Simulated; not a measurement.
# GaH3+ (doublet): the correlation ladder at angle H3–Ga1–H4 = 143.7°, aug-cc-pVDZ, part 2 of 2

Gaussian basis; aug-cc-pVDZ, core rule «outside noble gas», up to 14 orbitals frozen.

## (10) CASSCF and NEVPT2, 3 electrons in 3 orbitals

File in.yaml:

```yaml
crystal:
  periodic: [false, false, false]
  atoms:
    - {symbol: Ga, position_ang: [0.000000, 0.015492, 0.000000]}
    - {symbol: H, position_ang: [0.000000, -2.057099, 0.000000]}
    - {symbol: H, position_ang: [0.000000, 0.492732, -1.455816]}
    - {symbol: H, position_ang: [0.000000, 0.492732, 1.455816]}
basis:
  gaussian: {orbitals: aug-cc-pVDZ}
total_charge: 1
magnetization: {spin_polarized: false, initial_magnetization: 1}
correlation: {method: sc_nevpt2, electrons: outside_noble_gas, active_space: {window: {electrons: 3, orbitals: 3}}}
```

The run is started by

```sh
> dft run in.yaml --threads 1 --pin off --events-out ev --progress --plain --max-ram 2393MiB
```

Output:

```text
Functional definition: HF
  name "HF"
  cite "Fock, Z. Phys. 61, 126 (1930) doi:10.1007/BF01340294"
  parent pbe
  exchange = exact_x
  correlation = 0
659 factors; integrals over basis functions are off by at most 5.6e-4 eV
mean field evaluation 1: about -52369.3919 eV, gradient 8.9e0 eV
mean field evaluation 2: about -52369.3924 eV, gradient 8.9e0 eV
mean field evaluation 4: about -52370.4551 eV, gradient 8.9e-1 eV
mean field evaluation 8: about -52370.4605 eV, gradient 1.7e-4 eV
mean field -52370.46052116 eV, -1924.5789261794 hartree, gradient 7.6e-7 eV, S^2 0.750000; 0 other end points of the search recorded, 0 dependent functions left out
reference -52370.46052116 eV, -1924.5789261794 hartree; 17, 16 occupied and 46, 47 virtual orbitals, 659 factors
state -52370.90162029 eV, -1924.5951362736 hartree
state -52370.90162029 eV, -1924.5951362736 hartree; corrected -52371.96390149 eV, -1924.6341743875 hartree
Total energy: -52371.96390149 eV, -1924.6341743875 hartree
```

It took 11 s on 1 thread of Intel Xeon at 2.50GHz, shared host.

From the report: 9 determinants; active occupations 1.97, 1.00, 0.03.

## (11) CASSCF and MRCISD+Q, 5 electrons in 7 orbitals

in.yaml: that of step 10 with these lines changed.

```diff
@@ -11,2 +11,2 @@
 magnetization: {spin_polarized: false, initial_magnetization: 1}
-correlation: {method: sc_nevpt2, electrons: outside_noble_gas, active_space: {window: {electrons: 3, orbitals: 3}}}
+correlation: {method: fic_mrcisd_q, electrons: outside_noble_gas, active_space: {window: {electrons: 5, orbitals: 7}, shells: [{species: Ga, l: s, shell: 4}, {species: Ga, l: p, shell: 4}, {species: H, l: s, shell: 1}]}}
```

Launched as before.

Output:

```text
Functional definition: HF
  name "HF"
  cite "Fock, Z. Phys. 61, 126 (1930) doi:10.1007/BF01340294"
  parent pbe
  exchange = exact_x
  correlation = 0
1116 factors; integrals over basis functions are off by at most 2.3e-7 eV
mean field evaluation 1: about -52369.3921 eV, gradient 8.9e0 eV
mean field evaluation 2: about -52369.3926 eV, gradient 8.9e0 eV
mean field evaluation 4: about -52370.4552 eV, gradient 8.9e-1 eV
mean field evaluation 8: about -52370.4606 eV, gradient 1.7e-4 eV
mean field -52370.46061417 eV, -1924.5789295974 hartree, gradient 7.6e-7 eV, S^2 0.750000; 0 other end points of the search recorded, 0 dependent functions left out
reference -52370.46061417 eV, -1924.5789295974 hartree; 17, 16 occupied and 46, 47 virtual orbitals, 1116 factors
state -52371.56757943 eV, -1924.6196098205 hartree
contracted CI cycle   1: correlation 0.00000000 eV, 0.0000000000 hartree, residual 7.14e0 eV
contracted CI cycle   2: correlation -0.84650816 eV, -0.0311086010 hartree, residual 1.51e0 eV
contracted CI cycle   3: correlation -0.88354206 eV, -0.0324695717 hartree, residual 3.89e-1 eV
contracted CI cycle   4: correlation -0.88560854 eV, -0.0325455135 hartree, residual 9.13e-2 eV
contracted CI cycle   5: correlation -0.88572185 eV, -0.0325496776 hartree, residual 2.12e-2 eV
contracted CI cycle   6: correlation -0.88572832 eV, -0.0325499154 hartree, residual 4.89e-3 eV
contracted CI cycle   7: correlation -0.88572864 eV, -0.0325499273 hartree, residual 1.11e-3 eV
state -52371.56757943 eV, -1924.6196098205 hartree; corrected -52372.47037781 eV, -1924.6527870489 hartree
Total energy: -52372.47037781 eV, -1924.6527870489 hartree
Checks for a lower state left out: starts, orbital_swaps
```

Run time: 11 s. Hardware: 1 thread of Intel Xeon at 2.50GHz, shared host.

From the report: 196 determinants; active occupations 1.97, 1.96, 1.00, 0.04, 0.02, 0.01, 0.01.

## (12) CASSCF and NEVPT2, 5 electrons in 7 orbitals

File in.yaml:

```yaml
crystal:
  periodic: [false, false, false]
  atoms:
    - {symbol: Ga, position_ang: [0.000000, 0.015492, 0.000000]}
    - {symbol: H, position_ang: [0.000000, -2.057099, 0.000000]}
    - {symbol: H, position_ang: [0.000000, 0.492732, -1.455816]}
    - {symbol: H, position_ang: [0.000000, 0.492732, 1.455816]}
basis:
  gaussian: {orbitals: aug-cc-pVDZ}
total_charge: 1
magnetization: {spin_polarized: false, initial_magnetization: 1}
correlation: {method: sc_nevpt2, electrons: outside_noble_gas, active_space: {window: {electrons: 5, orbitals: 7}, shells: [{species: Ga, l: s, shell: 4}, {species: Ga, l: p, shell: 4}, {species: H, l: s, shell: 1}]}}
```

Launched as before.

Output:

```text
Functional definition: HF
  name "HF"
  cite "Fock, Z. Phys. 61, 126 (1930) doi:10.1007/BF01340294"
  parent pbe
  exchange = exact_x
  correlation = 0
1116 factors; integrals over basis functions are off by at most 2.3e-7 eV
mean field evaluation 1: about -52369.3921 eV, gradient 8.9e0 eV
mean field evaluation 2: about -52369.3926 eV, gradient 8.9e0 eV
mean field evaluation 4: about -52370.4552 eV, gradient 8.9e-1 eV
mean field evaluation 8: about -52370.4606 eV, gradient 1.7e-4 eV
mean field -52370.46061417 eV, -1924.5789295974 hartree, gradient 7.6e-7 eV, S^2 0.750000; 0 other end points of the search recorded, 0 dependent functions left out
reference -52370.46061417 eV, -1924.5789295974 hartree; 17, 16 occupied and 46, 47 virtual orbitals, 1116 factors
state -52371.56757943 eV, -1924.6196098205 hartree
state -52371.56757943 eV, -1924.6196098205 hartree; corrected -52372.22833610 eV, -1924.6438921803 hartree
Total energy: -52372.22833610 eV, -1924.6438921803 hartree
Checks for a lower state left out: starts, orbital_swaps
```

It took 8.5 s on 1 thread of Intel Xeon at 2.50GHz, shared host.

From the report: 196 determinants; active occupations 1.97, 1.96, 1.00, 0.04, 0.02, 0.01, 0.01.

## (13) Full CI

in.yaml: that of step 12 with these lines changed.

```diff
@@ -11,2 +11,2 @@
 magnetization: {spin_polarized: false, initial_magnetization: 1}
-correlation: {method: sc_nevpt2, electrons: outside_noble_gas, active_space: {window: {electrons: 5, orbitals: 7}, shells: [{species: Ga, l: s, shell: 4}, {species: Ga, l: p, shell: 4}, {species: H, l: s, shell: 1}]}}
+correlation: {method: fci, electrons: outside_noble_gas}
```

The command is unchanged.

Output:

```text
Functional definition: HF
  name "HF"
  cite "Fock, Z. Phys. 61, 126 (1930) doi:10.1007/BF01340294"
  parent pbe
  exchange = exact_x
  correlation = 0
1116 factors; integrals over basis functions are off by at most 2.3e-7 eV
mean field evaluation 1: about -52369.3921 eV, gradient 8.9e0 eV
mean field evaluation 2: about -52369.3926 eV, gradient 8.9e0 eV
mean field evaluation 4: about -52370.4552 eV, gradient 8.9e-1 eV
mean field evaluation 8: about -52370.4606 eV, gradient 1.7e-4 eV
mean field -52370.46061417 eV, -1924.5789295974 hartree, gradient 7.6e-7 eV, S^2 0.750000; 0 other end points of the search recorded, 0 dependent functions left out
mean field evaluation 16: about -52370.4755 eV, gradient 2.3e-1 eV
14 core orbitals not correlated: weight in the atoms' cores, before any rotation towards them, 0.998 or more for the frozen orbitals, at most 0.001 for the correlated occupied ones
reference -52370.46061417 eV, -1924.5789295974 hartree; 3, 2 occupied and 46, 47 virtual orbitals, 1116 factors
state -52372.46424387 eV, -1924.6525616309 hartree
Total energy: -52372.46424387 eV, -1924.6525616309 hartree
```

It took 1.9 min on 1 thread of Intel Xeon at 2.50GHz, shared host; peak memory 0.71 GiB.

From the report: 5,506,096 determinants, symmetry A1.

## (14) How many determinants matter

Natural occupations of the FCI state about the gap (report; correlated orbitals 1 to 10): 1.954, 1.939, 1.000, 0.038, 0.015, 0.012, 0.012, 0.007, 0.006, 0.004. The count of effectively unpaired electrons, Σ n²(2 − n)², is 1.03; a single determinant of this spin has 1.

## (15) Misses and costs

The yardstick is full CI for this spin, exact in this basis with these frozen cores. Rows without a time come out of other runs: HF, MP2 and CCSD of CCSD(T), CCSDT of CCSDT(Q), CASSCF and MRCISD of the multireference runs. The times of RCCSD(T), UCCSD(T) include forces.

Differences are taken before rounding.

| method | energy from the lowest RHF (kcal/mol) | from FCI (kcal/mol) | time |
| --- | --- | --- | --- |
| RHF | 0.00 | +46.21 |  |
| UHF | -0.38 | +45.82 |  |
| RMP2 | -33.76 | +12.45 |  |
| UMP2 | -33.90 | +12.31 |  |
| RCCSD | -45.39 | +0.82 |  |
| UCCSD | -45.41 | +0.80 |  |
| RCCSD(T) | -45.96 | +0.25 | 12 s |
| UCCSD(T) | -45.97 | +0.23 | 16 s |
| BCCD(T) | -45.97 | +0.24 | 7.5 s |
| RCCSDT | -46.19 | +0.01 |  |
| UCCSDT | -46.21 | 0.00 |  |
| RCCSDT(Q) | -46.21 | 0.00 | 41 s |
| UCCSDT(Q) | -46.22 | -0.01 | 39 s |
| CASSCF pair | -10.17 | +36.03 |  |
| NEVPT2 pair | -34.67 | +11.54 | 11 s |
| MRCISD pair | -45.19 | +1.01 |  |
| MRCISD+Q pair | -46.69 | -0.48 | 12 s |
| CASSCF valence | -25.53 | +20.68 |  |
| NEVPT2 valence | -40.77 | +5.44 | 8.5 s |
| MRCISD valence | -45.95 | +0.25 |  |
| MRCISD+Q valence | -46.35 | -0.14 | 11 s |
| FCI | -46.21 | 0 | 1.9 min |

Among the levels timed on like hardware and quicker than the yardstick, those that no quicker one beats, quickest first: BCCD(T) (7.5 s, +0.24 kcal/mol); MRCISD+Q valence (11 s, -0.14 kcal/mol); UCCSDT(Q) (39 s, -0.01 kcal/mol); RCCSDT(Q) (41 s, 0.00 kcal/mol).

Not comparable, so not listed: CISD (they don't share determinant, frozen orbitals or solution with the rows shown, or repeat one).

## (16) Summary of results

What follows sums up all 2 parts.

```
                         quantity                                                                                                                             value
         FCI below the RHF energy                                                                                                                        -2.0037 eV
                    RMP2 from FCI                                                                                                                   +12.45 kcal/mol
                    UMP2 from FCI                                                                                                                   +12.31 kcal/mol
                   RCCSD from FCI                                                                                                                    +0.82 kcal/mol
                RCCSD(T) from FCI                                                                                                                    +0.25 kcal/mol
                UCCSD(T) from FCI                                                                                                                    +0.23 kcal/mol
               RCCSDT(Q) from FCI                                                                                                                     0.00 kcal/mol
               UCCSDT(Q) from FCI                                                                                                                    -0.01 kcal/mol
             NEVPT2 pair from FCI                                                                                                                   +11.54 kcal/mol
           MRCISD+Q pair from FCI                                                                                                                    -0.48 kcal/mol
          NEVPT2 valence from FCI                                                                                                                    +5.44 kcal/mol
levels within 1 kcal/mol (43 meV)  RCCSD, UCCSD, RCCSD(T), UCCSD(T), BCCD(T), RCCSDT, UCCSDT, RCCSDT(Q), UCCSDT(Q), MRCISD+Q pair, MRCISD valence, MRCISD+Q valence
                    T1 diagnostic                                                                                                                             0.021
   effectively unpaired electrons                                                                                                                              1.03
```

What this shows: RCCSD(T) misses by +0.25 kcal/mol, 0.5 % of the correlation energy. MRCISD+Q pair, MRCISD+Q valence fall below full CI: the +Q correction isn't variational, and the cores differ from full CI's. One determinant dominates. Of the multireference levels listed MRCISD+Q valence comes nearest in total energy (-0.14 kcal/mol), which doesn't show that its space is the better one. These misses are within one basis, not against nature; the frozen cores of restricted and unrestricted runs differ, which can shift their rows.

For cost: RCCSDT(Q) gets within 0.00 kcal/mol in 41 s, where FCI took 1.9 min; the quickest level in the cost chart, BCCD(T), takes 7.5 s and misses by 0.24 kcal/mol.
